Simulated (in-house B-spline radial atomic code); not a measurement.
# Sc³⁺: ionisation energy by several methods

How far do functionals differ on the ionisation energy of Sc³⁺? Each run solves Sc³⁺ and then the next ion ([Ne] 3s2 3p5).

Program: in-house B-spline radial atomic code version 1. Level of theory: scalar-relativistic (X2C), several functionals, spin-polarised; spherical all-electron atom at the radial basis limit. These are calculated values, not measurements, unless marked.

**Experimental background.**

NIST Atomic Spectra Database reports: ionisation energy of Sc³⁺ 73.4894 eV.

The runs below are set against these values where they give the same quantity.

## (1) What is computed

* element: scandium (Z = 21)
* charge: +3
* electrons: 18
* configuration: [Ne] 3s2 3p6
* nucleus: Fermi, rms radius 3.546 fm

Outer shells as boxes (Hund's rule):

[Ne] 3s2 3p6
```
[Ne] core
3s [↑↓]
3p [↑↓][↑↓][↑↓]
```

Where spins are not typed, each open shell is filled with up spins first.

## (2) AM05, a GGA

The run's settings:

```ini
Z = 21
electrons = 18.0
configuration = [Ne] 3s2 3p6
hamiltonian = x2c
method = am05
spin_polarised = True
nucleus = fermi
rms_radius = 3.5459
mass_number = 45
atomic_mass = 44.955907051
speed_of_light = 137.035999084
```

Results of the run (chosen fields of its result record, rounded):

```text
status: converged
scf [iteration, energy, orbital gradient]:
  - [1, -755.768388249, 0.417]
  - [2, -759.624170187, 0.212]
  - [3, -760.636038351, 0.063]
  - [4, -760.728387677, 0.0168]
  - [5, -760.733952646, 0.00829]
  - [6, -760.735758559, 0.000528]
  - [7, -760.735763173, 1.58e-05]
  - [8, -760.735763179, 3.2e-07]
  - [9, -760.735763179, 4.23e-09]
energy [hartree]: {"total": -760.735763179, "kinetic": 767.001749253, "nuclear": -1788.42913852, "coulomb": 297.215679313, "xc": -36.5240532246}
orbitals [hartree, bohr; up spins, the down spins are equal]:
  - ["name", "occ", "eps", "<r>", "<r^2>", "<1/r>", "r_max"]
  - ["1s up", 1.0, -162.27383, 0.072919, 0.0071644, 20.922, 0.04761]
  - ["2s up", 1.0, -18.598037, 0.34401, 0.14012, 4.3144, 0.28417]
  - ["2p up", 3.0, -15.461167, 0.30799, 0.11722, 4.1971, 0.23242]
  - ["3s up", 1.0, -3.1657309, 1.0569, 1.2837, 1.3315, 0.92136]
  - ["3p up", 3.0, -2.3693871, 1.129, 1.4896, 1.2105, 0.95699]
sum_r [bohr^k]: {"-1": 85.58063, "1": 11.56985, "2": 12.50309}
radius_at_0.001 [bohr]: 2.726
radius_enclosing [bohr]: {"0.5": 0.4393, "0.9": 1.381, "0.99": 2.135}
slater [hartree]:
  F0(3s up,3s up): 0.85186
  F0(3s up,3s down): 0.85186
  F0(3s up,3p up): 0.82424
  G1(3s up,3p up): 0.54906
  F0(3s up,3p down): 0.82424
  F0(3s down,3s down): 0.85186
  F0(3s down,3p up): 0.82424
  F0(3s down,3p down): 0.82424
  G1(3s down,3p down): 0.54906
  F0(3p up,3p up): 0.79937
  F2(3p up,3p up): 0.40321
  F0(3p up,3p down): 0.79937
  F2(3p up,3p down): 0.40321
  F0(3p down,3p down): 0.79937
  F2(3p down,3p down): 0.40321
ionisation_energy [hartree]: 2.6975258
```

Run time: 0.35 s. Hardware: 1 thread, shared host.

The run also solves the next ion with the same method; the record keeps the difference, ionisation_energy. radius_at_0.001 is where the density falls to 0.001 electrons per bohr³.

Radial density 4πr²n(r) and radial functions P(r) = rR(r):

```csv
r (bohr),4πr²n,3s down,3p down
0.00469,1.603,0.0936,0.0024
0.00669,2.920,0.1261,0.0047
0.00954,5.140,0.1668,0.0091
0.0136,8.623,0.2146,0.0175
0.0194,13.51,0.2650,0.0332
0.0276,19.15,0.3063,0.0611
0.0394,23.73,0.3174,0.1093
0.0561,24.57,0.2663,0.1855
0.0800,21.20,0.1191,0.2940
0.114,18.34,-0.1309,0.4201
0.163,21.65,-0.4198,0.5140
0.232,26.28,-0.5699,0.4787
0.330,21.08,-0.3793,0.2177
0.471,9.817,0.1981,-0.2738
0.671,7.045,0.8456,-0.7909
0.957,8.670,1.0833,-1.0163
1.36,5.185,0.7819,-0.8124
1.94,1.167,0.3188,-0.4007
2.77,0.08036,0.0648,-0.1095
3.95,0.001179,0.0053,-0.0137
```

On the record's full grid the radial density has clear maxima near r = 0.047, 0.23, 0.96 bohr.

X-ray form factor of the spherical density:

```csv
sinθ/λ (1/Å),f (electrons)
0,18.000
0.1,17.122
0.2,14.942
0.3,12.406
0.4,10.246
0.6,7.688
0.8,6.453
1,5.496
1.4,3.727
1.8,2.493
2.5,1.539
4,0.999
6,0.579
```

## (3) PBE, a GGA

The settings differ from step 2 so:

```diff
@@ -4,3 +4,3 @@
 hamiltonian = x2c
-method = am05
+method = pbe,pbe
 spin_polarised = True
```

Main fields:

```text
status: converged
iterations: 9
energy [hartree]: {"total": -762.329317383, "kinetic": 768.987737605, "nuclear": -1790.59365341, "coulomb": 297.433279184, "xc": -38.1566807642}
orbitals [hartree, bohr; up spins, the down spins are equal]:
  - ["name", "occ", "eps", "<r>"]
  - ["1s up", 1.0, -162.68776, 0.072794]
  - ["2s up", 1.0, -18.642576, 0.34332]
  - ["2p up", 3.0, -15.478729, 0.30764]
  - ["3s up", 1.0, -3.1754287, 1.0557]
  - ["3p up", 3.0, -2.373606, 1.1294]
sum_r [bohr^k]: {"-1": 85.68579, "1": 11.56606, "2": 12.50145}
ionisation_energy [hartree]: 2.70121515
```

It took 0.31 s on 1 thread, shared host.

## (4) SCAN, a meta-GGA

The settings differ from step 3 so:

```diff
@@ -4,3 +4,3 @@
 hamiltonian = x2c
-method = pbe,pbe
+method = scan,scan
 spin_polarised = True
```

Main fields:

```text
status: converged
iterations: 8
energy [hartree]: {"total": -762.628151859, "kinetic": 769.291974113, "nuclear": -1790.95750649, "coulomb": 297.515008075, "xc": -38.4776275526}
orbitals [hartree, bohr; up spins, the down spins are equal]:
  - ["name", "occ", "eps", "<r>"]
  - ["1s up", 1.0, -163.38883, 0.072817]
  - ["2s up", 1.0, -18.903955, 0.34219]
  - ["2p up", 3.0, -15.652352, 0.30714]
  - ["3s up", 1.0, -3.2447593, 1.0573]
  - ["3p up", 3.0, -2.4044455, 1.1289]
sum_r [bohr^k]: {"-1": 85.70265, "1": 11.56055, "2": 12.47282}
ionisation_energy [hartree]: 2.72578025
```

Run time: 0.49 s. Hardware: 1 thread, shared host.

Meta-GGA runs start from a PBE run whose iterations are not counted.

## (5) PBEsol, a GGA

The settings differ from step 4 so:

```diff
@@ -4,3 +4,3 @@
 hamiltonian = x2c
-method = scan,scan
+method = pbesol
 spin_polarised = True
```

Main fields:

```text
status: converged
iterations: 9
energy [hartree]: {"total": -761.417359951, "kinetic": 767.951173344, "nuclear": -1789.44891095, "coulomb": 297.302493587, "xc": -37.2221159335}
orbitals [hartree, bohr; up spins, the down spins are equal]:
  - ["name", "occ", "eps", "<r>"]
  - ["1s up", 1.0, -162.47595, 0.072856]
  - ["2s up", 1.0, -18.617039, 0.34372]
  - ["2p up", 3.0, -15.466416, 0.30787]
  - ["3s up", 1.0, -3.169011, 1.0564]
  - ["3p up", 3.0, -2.3702526, 1.1293]
sum_r [bohr^k]: {"-1": 85.63024, "1": 11.56911, "2": 12.50482}
ionisation_energy [hartree]: 2.69799402
```

It took 0.31 s on 1 thread, shared host.

## (6) BLYP, a GGA

The settings differ from step 5 so:

```diff
@@ -4,3 +4,3 @@
 hamiltonian = x2c
-method = pbesol
+method = b88,lyp
 spin_polarised = True
```

Main fields:

```text
status: converged
iterations: 9
energy [hartree]: {"total": -762.582025117, "kinetic": 769.266578692, "nuclear": -1790.90611669, "coulomb": 297.468264782, "xc": -38.4107519011}
orbitals [hartree, bohr; up spins, the down spins are equal]:
  - ["name", "occ", "eps", "<r>"]
  - ["1s up", 1.0, -162.75938, 0.072791]
  - ["2s up", 1.0, -18.642571, 0.34351]
  - ["2p up", 3.0, -15.486204, 0.30768]
  - ["3s up", 1.0, -3.1670493, 1.0558]
  - ["3p up", 3.0, -2.3678151, 1.1304]
sum_r [bohr^k]: {"-1": 85.70078, "1": 11.57264, "2": 12.53269}
ionisation_energy [hartree]: 2.69529903
```

Wall time 0.3 s (1 thread, shared host).

## (7) revTPSS, a meta-GGA

The settings differ from step 6 so:

```diff
@@ -4,3 +4,3 @@
 hamiltonian = x2c
-method = b88,lyp
+method = revtpss,revtpss
 spin_polarised = True
```

Main fields:

```text
status: converged
iterations: 8
energy [hartree]: {"total": -762.335908514, "kinetic": 768.95634432, "nuclear": -1790.42985125, "coulomb": 297.298386758, "xc": -38.1607883405}
orbitals [hartree, bohr; up spins, the down spins are equal]:
  - ["name", "occ", "eps", "<r>"]
  - ["1s up", 1.0, -163.15346, 0.072714]
  - ["2s up", 1.0, -18.743228, 0.34263]
  - ["2p up", 3.0, -15.499373, 0.30777]
  - ["3s up", 1.0, -3.2065399, 1.0559]
  - ["3p up", 3.0, -2.3811673, 1.1299]
sum_r [bohr^k]: {"-1": 85.67801, "1": 11.56845, "2": 12.49575}
ionisation_energy [hartree]: 2.70670706
```

Wall time 0.49 s (1 thread, shared host).

## (8) OLYP, a GGA

The settings differ from step 7 so:

```diff
@@ -4,3 +4,3 @@
 hamiltonian = x2c
-method = revtpss,revtpss
+method = optx,lyp
 spin_polarised = True
```

Main fields:

```text
status: converged
iterations: 9
energy [hartree]: {"total": -762.648642427, "kinetic": 769.309104517, "nuclear": -1791.18782033, "coulomb": 297.737912229, "xc": -38.5078388469}
orbitals [hartree, bohr; up spins, the down spins are equal]:
  - ["name", "occ", "eps", "<r>"]
  - ["1s up", 1.0, -162.67674, 0.072803]
  - ["2s up", 1.0, -18.68728, 0.34279]
  - ["2p up", 3.0, -15.523793, 0.30717]
  - ["3s up", 1.0, -3.1870108, 1.0539]
  - ["3p up", 3.0, -2.3816562, 1.1276]
sum_r [bohr^k]: {"-1": 85.71364, "1": 11.54779, "2": 12.46019}
ionisation_energy [hartree]: 2.70815155
```

Wall time 0.31 s (1 thread, shared host).

## (9) Hartree-Fock

The settings differ from step 8 so:

```diff
@@ -4,3 +4,3 @@
 hamiltonian = x2c
-method = optx,lyp
+method = hf
 spin_polarised = True
```

Main fields:

```text
status: converged
iterations: 9
energy [hartree]: {"total": -761.773267622, "kinetic": 769.051300239, "nuclear": -1790.50072645, "coulomb": 297.295753569, "exact_exchange": -37.6195949792}
orbitals [hartree, bohr; up spins, the down spins are equal]:
  - ["name", "occ", "eps", "<r>"]
  - ["1s up", 1.0, -168.01645, 0.072728]
  - ["2s up", 1.0, -20.476743, 0.3405]
  - ["2p up", 3.0, -16.899701, 0.30599]
  - ["3s up", 1.0, -3.7391633, 1.0566]
  - ["3p up", 3.0, -2.7056966, 1.1344]
sum_r [bohr^k]: {"-1": 85.68077, "1": 11.58194, "2": 12.53362}
ionisation_energy [hartree]: 2.66405411
```

Wall time 0.47 s (1 thread, shared host).

## (10) Results

| method | rung | total energy (hartree) | ΔSCF (eV) | −ε highest (eV) | ΔSCF less tabulated (eV) |
| --- | --- | --- | --- | --- | --- |
| AM05 | GGA | -760.7358 | 73.403 | 64.474 (3p up) | -0.086 |
| PBE | GGA | -762.3293 | 73.504 | 64.589 (3p up) | +0.014 |
| PBEsol | GGA | -761.4174 | 73.416 | 64.498 (3p up) | -0.073 |
| BLYP | GGA | -762.5820 | 73.343 | 64.432 (3p up) | -0.147 |
| OLYP | GGA | -762.6486 | 73.693 | 64.808 (3p up) | +0.203 |
| SCAN | meta-GGA | -762.6282 | 74.172 | 65.428 (3p up) | +0.683 |
| revTPSS | meta-GGA | -762.3359 | 73.653 | 64.795 (3p up) | +0.164 |
| Hartree-Fock | Hartree-Fock | -761.7733 | 72.493 | 73.626 (3p up) | -0.997 |

**Reading.** The tabulated ionisation energy is 73.4894 ± 0.0004 eV (measured; NIST Atomic Spectra Database). PBE comes nearest (+0.014 eV) and Hartree-Fock is farthest (-0.997 eV, 1.4 %). Mean absolute error by rung (exchange-only levels left out): GGA 0.10 eV, meta-GGA 0.42 eV, Hartree-Fock 1.00 eV. Relativistic terms that these runs lack can be as large as the gaps between close methods, so the nearest may be so by luck. Open shells are averaged (over orientations, and over spins where the run is restricted), while tables refer to the lowest levels. For the semilocal functionals minus the highest level recovers only 88 % of their own ΔSCF value, a mark of self-interaction.

Members of this set that are not shown: 1 did not converge; 12 used exact exchange with fractional occupations of an open shell, which is unsound here.

What each method cost (CPU seconds, one thread, shared host; runs marked * also made radial tables):

| method | CPU time | miss (eV) |
| --- | --- | --- |
| BLYP | 0.3 s | -0.147 |
| PBE | 0.31 s | +0.014 |
| PBEsol | 0.31 s | -0.073 |
| OLYP | 0.31 s | +0.203 |
| AM05* | 0.35 s | -0.086 |
| Hartree-Fock | 0.47 s | -0.997 |
| SCAN | 0.49 s | +0.683 |
| revTPSS | 0.49 s | +0.164 |
